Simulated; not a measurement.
# Ge₂ (triplet): PBE, BLYP, r2SCAN, B97M-V, PBE0, B3LYP over vertical spin and charge gaps, def2-QZVPP

Aim: run Ge₂ (triplet) with these functionals over vertical spin and charge gaps, and hold them against the top wave-function level at the same points.

Method: def2-QZVPP, all electrons in the functionals; program: unnamed code, Gaussian basis.

Plan: PBE, BLYP, r2SCAN, B97M-V, PBE0, B3LYP, at charge 0, triplet; charge 0, singlet; charge 0, quintet; charge 1, doublet; charge 1, quartet.

10 further runs of the same task are left out: 10 set aside as unsound or not needed.

### Step 1. What is computed

The geometry is a PBE0/def2-TZVP stationary point (not a proven minimum). No spin-orbit coupling is included. The filled d shell of Ge may be among the frozen orbitals whatever the setting's name suggests; the logs give the count.

2 atoms, charge 0, spin multiplicity 3.

Atoms are counted from 1 here; the program's logs count them from 0.

Bond lengths: Ge1–Ge2 2.383 Å.

No dispersion term is added; B97M-V holds VV10 nonlocal correlation. B3LYP takes the VWN-RPA correlation.

The geometry shown and the zero of energy belong to the point charge 0, triplet. The yardstick, RCCSD(T), and other wave-function levels (R restricted, U unrestricted, valence and pair active spaces) come from earlier runs.

### Step 2. PBE, charge 0, triplet

The input, in.yaml:

```yaml
crystal:
  periodic: [false, false, false]
  atoms:
    - {symbol: Ge, position_ang: [0.000000, 0.000000, 0.000000]}
    - {symbol: Ge, position_ang: [0.000000, 0.000000, 2.383102]}
basis:
  gaussian: {orbitals: "def2-QZVPP.json"}
magnetization: {spin_polarized: true, initial_magnetization: 2}
hamiltonian: {xc: {name: PBE}}
output: {orbitals: {seedname: orbitals}}
```

Started as:

```bash
$ dft run in.yaml --threads 2 --pin off --events-out ev --progress --plain --max-ram 24576MiB --backend cuda --devices 0, --max-vram 18GiB
```

The program printed, cut to the lines that bear on the results:

```text
Functional definition: PBE
  name "PBE"
  cite "Perdew, Burke & Ernzerhof, Phys. Rev. Lett. 77, 3865 (1996) doi:10.1103/PhysRevLett.77.3865"
  parent pbe
[...]
1002 factors; their error is unknown
[...]
mean field -113020.22831241 eV, -4153.4167826187 hartree, gradient 1.6e-6 eV, S^2 2.003513; 5 other end points of the search recorded, 0 dependent functions left out
reference -113020.22834221 eV, -4153.4167837141 hartree; 33, 31 occupied and 145, 147 virtual orbitals, 1002 factors
Total energy: -113020.22834221 eV, -4153.4167837141 hartree
```

It took 8 s on 1 × H100 (card shared with other runs) with 2 threads of AMD EPYC 7R13, shared host; peak host memory 0.8 GiB.

From the report: ⟨S²⟩ of the determinant 2.004 (pure triplet: 2.00).

### Step 3. PBE, charge 0, singlet

Changes to in.yaml since step 2:

```diff
@@ -7,3 +7,3 @@
   gaussian: {orbitals: "def2-QZVPP.json"}
-magnetization: {spin_polarized: true, initial_magnetization: 2}
+magnetization: {spin_polarized: true, initial_magnetization: 0}
 hamiltonian: {xc: {name: PBE}}
```

Same command.

The program printed, cut to the lines that bear on the results:

```text
Functional definition: PBE
  name "PBE"
  cite "Perdew, Burke & Ernzerhof, Phys. Rev. Lett. 77, 3865 (1996) doi:10.1103/PhysRevLett.77.3865"
  parent pbe
[...]
1002 factors; their error is unknown
[...]
mean field -113020.04333266 eV, -4153.4099847384 hartree, gradient 1.3e-6 eV, S^2 1.005336; 15 other end points of the search recorded, 0 dependent functions left out
reference -113020.04336068 eV, -4153.4099857680 hartree; 32, 32 occupied and 146, 146 virtual orbitals, 1002 factors
Total energy: -113020.04336068 eV, -4153.4099857680 hartree
```

Wall time 15 s (1 × H100 (card shared with other runs) with 2 threads of AMD EPYC 7R13, shared host); peak host memory 0.84 GiB.

From the report: ⟨S²⟩ of the determinant 1.005 (pure singlet: 0.00). The determinant is far from a pure spin state, so its energy mixes those of several spin states (harmless only where they are near-degenerate, as at dissociation).

From charge 0, triplet: +0.185 eV.

### Step 4. PBE, charge 0, quintet

Changes to in.yaml since step 3:

```diff
@@ -7,3 +7,3 @@
   gaussian: {orbitals: "def2-QZVPP.json"}
-magnetization: {spin_polarized: true, initial_magnetization: 0}
+magnetization: {spin_polarized: true, initial_magnetization: 4}
 hamiltonian: {xc: {name: PBE}}
```

Launched as before.

The program printed, cut to the lines that bear on the results:

```text
Functional definition: PBE
  name "PBE"
  cite "Perdew, Burke & Ernzerhof, Phys. Rev. Lett. 77, 3865 (1996) doi:10.1103/PhysRevLett.77.3865"
  parent pbe
[...]
1002 factors; their error is unknown
[...]
mean field -113018.79704046 eV, -4153.3641843448 hartree, gradient 4.5e-6 eV, S^2 6.001688; 1 other end points of the search recorded, 0 dependent functions left out
reference -113018.79707469 eV, -4153.3641856028 hartree; 34, 30 occupied and 144, 148 virtual orbitals, 1002 factors
Total energy: -113018.79707469 eV, -4153.3641856028 hartree
```

Run time: 6.5 s. Hardware: 1 × H100 (card shared with other runs) with 2 threads of AMD EPYC 7R13, shared host; peak host memory 0.77 GiB.

From the report: ⟨S²⟩ of the determinant 6.002 (pure quintet: 6.00).

From charge 0, triplet: +1.431 eV.

### Step 5. PBE, charge 1, doublet

Changes to in.yaml since step 4:

```diff
@@ -7,3 +7,4 @@
   gaussian: {orbitals: "def2-QZVPP.json"}
-magnetization: {spin_polarized: true, initial_magnetization: 4}
+total_charge: 1
+magnetization: {spin_polarized: true, initial_magnetization: 1}
 hamiltonian: {xc: {name: PBE}}
```

Same command.

The program printed, cut to the lines that bear on the results:

```text
Functional definition: PBE
  name "PBE"
  cite "Perdew, Burke & Ernzerhof, Phys. Rev. Lett. 77, 3865 (1996) doi:10.1103/PhysRevLett.77.3865"
  parent pbe
[...]
1002 factors; their error is unknown
[...]
mean field -113012.34002218 eV, -4153.1268932996 hartree, gradient 6.0e-6 eV, S^2 1.712989; 19 other end points of the search recorded, 0 dependent functions left out
reference -113012.34005820 eV, -4153.1268946236 hartree; 32, 31 occupied and 146, 147 virtual orbitals, 1002 factors
Total energy: -113012.34005820 eV, -4153.1268946236 hartree
```

Wall time 15 s (1 × H100 (card shared with other runs) with 2 threads of AMD EPYC 7R13, shared host); peak host memory 0.85 GiB.

From the report: ⟨S²⟩ of the determinant 1.713 (pure doublet: 0.75). The determinant is far from a pure spin state, so its energy mixes those of several spin states (harmless only where they are near-degenerate, as at dissociation).

From charge 0, triplet: +7.888 eV.

### Step 6. PBE, charge 1, quartet

Changes to in.yaml since step 5:

```diff
@@ -8,3 +8,3 @@
 total_charge: 1
-magnetization: {spin_polarized: true, initial_magnetization: 1}
+magnetization: {spin_polarized: true, initial_magnetization: 3}
 hamiltonian: {xc: {name: PBE}}
```

Same command.

The program printed, cut to the lines that bear on the results:

```text
Functional definition: PBE
  name "PBE"
  cite "Perdew, Burke & Ernzerhof, Phys. Rev. Lett. 77, 3865 (1996) doi:10.1103/PhysRevLett.77.3865"
  parent pbe
[...]
1002 factors; their error is unknown
[...]
mean field -113012.71463898 eV, -4153.1406602134 hartree, gradient 8.6e-6 eV, S^2 3.751013; 0 other end points of the search recorded, 0 dependent functions left out
reference -113012.71467970 eV, -4153.1406617096 hartree; 33, 30 occupied and 145, 148 virtual orbitals, 1002 factors
Total energy: -113012.71467970 eV, -4153.1406617096 hartree
```

It took 10 s on 1 × H100 (card shared with other runs) with 2 threads of AMD EPYC 7R13, shared host; peak host memory 0.77 GiB.

From the report: ⟨S²⟩ of the determinant 3.751 (pure quartet: 3.75).

From charge 0, triplet: +7.514 eV.

### Step 7. BLYP, charge 0, triplet

The input, in.yaml:

```yaml
crystal:
  periodic: [false, false, false]
  atoms:
    - {symbol: Ge, position_ang: [0.000000, 0.000000, 0.000000]}
    - {symbol: Ge, position_ang: [0.000000, 0.000000, 2.383102]}
basis:
  gaussian: {orbitals: "def2-QZVPP.json"}
magnetization: {spin_polarized: true, initial_magnetization: 2}
hamiltonian: {xc: {name: BLYP}}
```

Same command.

The program printed, cut to the lines that bear on the results:

```text
Functional definition: BLYP
  name "BLYP"
  cite "Becke, Phys. Rev. A 38, 3098 (1988) doi:10.1103/PhysRevA.38.3098"
  cite "Lee, Yang & Parr, Phys. Rev. B 37, 785 (1988) doi:10.1103/PhysRevB.37.785"
[...]
1002 factors; their error is unknown
[...]
mean field -113040.83625013 eV, -4154.1741103615 hartree, gradient 1.7e-6 eV, S^2 2.002107; 5 other end points of the search recorded, 0 dependent functions left out
reference -113040.83647733 eV, -4154.1741187108 hartree; 33, 31 occupied and 145, 147 virtual orbitals, 1002 factors
Total energy: -113040.83647733 eV, -4154.1741187108 hartree
```

Wall time 8.5 s (1 × H100 (card shared with other runs) with 2 threads of AMD EPYC 7R13, shared host); peak host memory 0.8 GiB.

From the report: ⟨S²⟩ of the determinant 2.002 (pure triplet: 2.00).

### Step 8. BLYP, charge 0, singlet

Changes to in.yaml since step 7:

```diff
@@ -7,3 +7,3 @@
   gaussian: {orbitals: "def2-QZVPP.json"}
-magnetization: {spin_polarized: true, initial_magnetization: 2}
+magnetization: {spin_polarized: true, initial_magnetization: 0}
 hamiltonian: {xc: {name: BLYP}}
```

The command is unchanged.

The program printed, cut to the lines that bear on the results:

```text
Functional definition: BLYP
  name "BLYP"
  cite "Becke, Phys. Rev. A 38, 3098 (1988) doi:10.1103/PhysRevA.38.3098"
  cite "Lee, Yang & Parr, Phys. Rev. B 37, 785 (1988) doi:10.1103/PhysRevB.37.785"
[...]
1002 factors; their error is unknown
[...]
mean field -113040.71501237 eV, -4154.1696549560 hartree, gradient 2.1e-6 eV, S^2 1.003408; 15 other end points of the search recorded, 0 dependent functions left out
reference -113040.71523717 eV, -4154.1696632174 hartree; 32, 32 occupied and 146, 146 virtual orbitals, 1002 factors
Total energy: -113040.71523717 eV, -4154.1696632174 hartree
```

Run time: 28 s. Hardware: 1 × H100 (card shared with other runs) with 2 threads of AMD EPYC 7R13, shared host; peak host memory 0.85 GiB.

From the report: ⟨S²⟩ of the determinant 1.003 (pure singlet: 0.00). The determinant is far from a pure spin state, so its energy mixes those of several spin states (harmless only where they are near-degenerate, as at dissociation).

From charge 0, triplet: +0.121 eV.

### Step 9. BLYP, charge 0, quintet

Changes to in.yaml since step 8:

```diff
@@ -7,3 +7,3 @@
   gaussian: {orbitals: "def2-QZVPP.json"}
-magnetization: {spin_polarized: true, initial_magnetization: 0}
+magnetization: {spin_polarized: true, initial_magnetization: 4}
 hamiltonian: {xc: {name: BLYP}}
```

Same command.

The program printed, cut to the lines that bear on the results:

```text
Functional definition: BLYP
  name "BLYP"
  cite "Becke, Phys. Rev. A 38, 3098 (1988) doi:10.1103/PhysRevA.38.3098"
  cite "Lee, Yang & Parr, Phys. Rev. B 37, 785 (1988) doi:10.1103/PhysRevB.37.785"
[...]
1002 factors; their error is unknown
[...]
mean field -113039.21477986 eV, -4154.1145224282 hartree, gradient 1.6e-5 eV, S^2 6.001127; 2 other end points of the search recorded, 0 dependent functions left out
reference -113039.21501991 eV, -4154.1145312497 hartree; 34, 30 occupied and 144, 148 virtual orbitals, 1002 factors
Total energy: -113039.21501991 eV, -4154.1145312497 hartree
```

It took 6 s on 1 × H100 (card shared with other runs) with 2 threads of AMD EPYC 7R13, shared host; peak host memory 0.78 GiB.

From the report: ⟨S²⟩ of the determinant 6.001 (pure quintet: 6.00).

From charge 0, triplet: +1.621 eV.

### Step 10. BLYP, charge 1, doublet

Changes to in.yaml since step 9:

```diff
@@ -7,3 +7,4 @@
   gaussian: {orbitals: "def2-QZVPP.json"}
-magnetization: {spin_polarized: true, initial_magnetization: 4}
+total_charge: 1
+magnetization: {spin_polarized: true, initial_magnetization: 1}
 hamiltonian: {xc: {name: BLYP}}
```

Same command.

The program printed, cut to the lines that bear on the results:

```text
Functional definition: BLYP
  name "BLYP"
  cite "Becke, Phys. Rev. A 38, 3098 (1988) doi:10.1103/PhysRevA.38.3098"
  cite "Lee, Yang & Parr, Phys. Rev. B 37, 785 (1988) doi:10.1103/PhysRevB.37.785"
[...]
1002 factors; their error is unknown
[...]
mean field -113033.13072322 eV, -4153.8909374704 hartree, gradient 1.4e-6 eV, S^2 1.700577; 21 other end points of the search recorded, 0 dependent functions left out
reference -113033.13096940 eV, -4153.8909465176 hartree; 32, 31 occupied and 146, 147 virtual orbitals, 1002 factors
Total energy: -113033.13096940 eV, -4153.8909465176 hartree
```

Wall time 22 s (1 × H100 (card shared with other runs) with 2 threads of AMD EPYC 7R13, shared host); peak host memory 0.85 GiB.

From the report: ⟨S²⟩ of the determinant 1.701 (pure doublet: 0.75). The determinant is far from a pure spin state, so its energy mixes those of several spin states (harmless only where they are near-degenerate, as at dissociation).

From charge 0, triplet: +7.706 eV.

### Step 11. BLYP, charge 1, quartet

Changes to in.yaml since step 10:

```diff
@@ -8,3 +8,3 @@
 total_charge: 1
-magnetization: {spin_polarized: true, initial_magnetization: 1}
+magnetization: {spin_polarized: true, initial_magnetization: 3}
 hamiltonian: {xc: {name: BLYP}}
```

Launched as before.

The program printed, cut to the lines that bear on the results:

```text
Functional definition: BLYP
  name "BLYP"
  cite "Becke, Phys. Rev. A 38, 3098 (1988) doi:10.1103/PhysRevA.38.3098"
  cite "Lee, Yang & Parr, Phys. Rev. B 37, 785 (1988) doi:10.1103/PhysRevB.37.785"
[...]
1002 factors; their error is unknown
[...]
mean field -113033.39116572 eV, -4153.9005085560 hartree, gradient 7.0e-6 eV, S^2 3.750702; 0 other end points of the search recorded, 0 dependent functions left out
reference -113033.39141864 eV, -4153.9005178505 hartree; 33, 30 occupied and 145, 148 virtual orbitals, 1002 factors
Total energy: -113033.39141864 eV, -4153.9005178505 hartree
```

Run time: 12 s. Hardware: 1 × H100 (card shared with other runs) with 2 threads of AMD EPYC 7R13, shared host; peak host memory 0.77 GiB.

From the report: ⟨S²⟩ of the determinant 3.751 (pure quartet: 3.75).

From charge 0, triplet: +7.445 eV.

### Step 12. r2SCAN, charge 0, triplet

The input, in.yaml:

```yaml
crystal:
  periodic: [false, false, false]
  atoms:
    - {symbol: Ge, position_ang: [0.000000, 0.000000, 0.000000]}
    - {symbol: Ge, position_ang: [0.000000, 0.000000, 2.383102]}
basis:
  gaussian: {orbitals: "def2-QZVPP.json"}
magnetization: {spin_polarized: true, initial_magnetization: 2}
hamiltonian: {xc: {name: r2SCAN}}
```

Launched as before.

The program printed, cut to the lines that bear on the results:

```text
Functional definition: r2SCAN
  name "r2SCAN"
  cite "Furness, Kaplan, Ning, Perdew & Sun, J. Phys. Chem. Lett. 11, 8208 (2020) doi:10.1021/acs.jpclett.0c02405"
  cite "Furness, Kaplan, Ning, Perdew & Sun, J. Phys. Chem. Lett. 11, 9248 (2020) doi:10.1021/acs.jpclett.0c03077"
  parent r2scan
[...]
1002 factors; their error is unknown
[...]
mean field -113036.40229246 eV, -4154.0111654225 hartree, gradient 3.2e-6 eV, S^2 2.007861; 5 other end points of the search recorded, 0 dependent functions left out
reference -113036.40230647 eV, -4154.0111659372 hartree; 33, 31 occupied and 145, 147 virtual orbitals, 1002 factors
Total energy: -113036.40230647 eV, -4154.0111659372 hartree
```

Run time: 10 s. Hardware: 1 × H100 (card shared with other runs) with 2 threads of AMD EPYC 7R13, shared host; peak host memory 0.82 GiB.

From the report: ⟨S²⟩ of the determinant 2.008 (pure triplet: 2.00).

(Continued in part 2 of 3.)
